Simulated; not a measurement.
**MgB2 (P6/mmm): charge-density difference against the sublattices**

Aim: a charge-density difference against the sublattices, for MgB2 (P6/mmm), run from a script.

Computed with the Python package of the program. Level of theory: DFT LDA, plane waves, PAW.

## (1) Starting point

It takes space group P6/mmm (No. 191, hexagonal). The conventional cell has a = 3.085 Å, b = 3.085 Å, c = 3.523 Å, α = 90.00°, β = 90.00°, γ = 120.00°. Mg (site symmetry 6/mmm) has 12 B at 2.51 Å as nearest neighbours. B (site symmetry -6m2) has 3 B at 1.78 Å and 6 Mg at 2.51 Å as nearest neighbours.

No structure file is read: the coordinates are typed or built in the script.

## (2) The code

File drho_mgb2.py:

```python
"""Charge transfer in MgB2 from a density difference."""

import warnings

import dft
import numpy as np

VECTORS = np.array([
    [3.085, 0.0, 0.0],
    [-1.5425, 2.671688, 0.0],
    [0.0, 0.0, 3.523],
])
SITES = [
    ("Mg", [0.0, 0.0, 0.0]),
    ("B", [1 / 3, 2 / 3, 0.5]),
    ("B", [2 / 3, 1 / 3, 0.5]),
]


def on_lattice(cell):
    crystal = dft.Crystal(lattice=dft.Lattice.of(cell))
    for symbol, position in SITES:
        crystal = crystal.atom(symbol, position)
    return crystal

warnings.simplefilter("ignore", dft.DeckWarning)

# same cell, cutoff and mesh for the crystal and its parts
def solve(crystal):
    return (
        crystal.calculation()
        .mixing("broyden")
        .occupations("fermi_dirac", width=0.01)
        .functional("lda")
        .basis(460, grid_basis="typed")
        .kpoints(9, 9, 7)
        .density()
        .run(threads=1)
    )


whole = solve(on_lattice(VECTORS))
difference = whole.density().channels[0].density_e_per_ang3.copy()
binding = whole.report["free_energy_ev"]
for element in ["Mg", "B"]:
    part = dft.Crystal(lattice=dft.Lattice.of(VECTORS))
    for symbol, position in SITES:
        if symbol == element:
            part = part.atom(symbol, position)
    alone = solve(part)
    difference -= alone.density().channels[0].density_e_per_ang3
    binding -= alone.report["free_energy_ev"]
    print(f"{element} sublattice: {alone.report['n_electrons']:g} electrons, {alone.report['n_iterations']} iterations")

voxel = abs(np.linalg.det(VECTORS)) / difference.size
print(f"energy of the crystal less its unpolarised sublattices: {binding / len(SITES):.4f} eV/atom")
print(f"net charge of the difference {difference.sum() * voxel:.5f} e, charge moved {0.5 * np.abs(difference).sum() * voxel:.3f} e")
print(f"extremes {difference.min():.4f} and {difference.max():.4f} e/A^3")
for (symbol, position) in SITES:
    index = tuple(int(round(p * n)) % n for p, n in zip(position, difference.shape))
    print(f"  change of the pseudo-density at the grid point nearest {symbol}: {difference[index]:+.4f} e/A^3")
profile = difference.mean(axis=(0, 1))
print("planar mean along the third vector:", np.round(profile[:: max(len(profile) // 12, 1)], 4))
```

## (3) Launch

The run is started by

```bash
$ python drho_mgb2.py
```

Standard output:

```text
Mg sublattice: 10 electrons, 6 iterations
B sublattice: 6 electrons, 5 iterations
energy of the crystal less its unpolarised sublattices: -1.2757 eV/atom
net charge of the difference -0.00000 e, charge moved 0.351 e
extremes -0.0549 and 0.1238 e/A^3
  change of the pseudo-density at the grid point nearest Mg: -0.0256 e/A^3
  change of the pseudo-density at the grid point nearest B: -0.0366 e/A^3
  change of the pseudo-density at the grid point nearest B: -0.0366 e/A^3
planar mean along the third vector: [-0.0355 -0.0261 -0.0008  0.025   0.0333  0.0087 -0.0316 -0.0142  0.0258
  0.0323  0.0132 -0.0147 -0.0332]
```

It took 2.9 s on 1 thread of Arm Neoverse V2, shared host; peak memory 0.33 GiB.

## (4) What the script built

Run 3 starts from these 2 atoms:

```xyz
2
Lattice="3.085 0.000 0.000 -1.542 2.672 0.000 0.000 0.000 3.523" Properties=species:S:1:pos:R:3 pbc="T T T"
B     0.000    1.781    1.762
B     1.542    0.891    1.762
```

## (5) The engine's runs

One row for each of the 3 runs:

```
run          system  energy (eV/atom)  volume (Å³/atom)  SCF cycles  CPU time (s)
  1  MgB2 (3 atoms)         -733.8562              9.68           5           0.7
  2     Mg (1 atom)        -1901.2940             29.04           6          0.53
  3     B (2 atoms)         -148.2238             14.52           5          0.42
```

Energies are free energies F = E - TS of the smeared occupations. Totals carry meaning only in balanced differences at one level of theory.

## (6) Outcome

| quantity | value |
| --- | --- |
| charge moved | 0.351 e |
| crystal less its sublattices | -1.2757 eV/atom |
| runs compared | 3 |

**Reading.** All 3 runs converged (5 to 6 cycles). What to keep in mind:
- The settings weren't tested for convergence.
- The mesh is modest for a metal, so energies are good to some meV an atom at best, and derived values to several per cent.
- Grid values close to the nuclei reflect the PAW or pseudopotential construction, not the all-electron fields.
- The structure is a deposited one; the phase is the one named, whichever is stable at ambient conditions.
- The fields are smooth valence densities, so values at the nuclei aren't all-electron ones; the sublattices are artificial, unpolarised references.
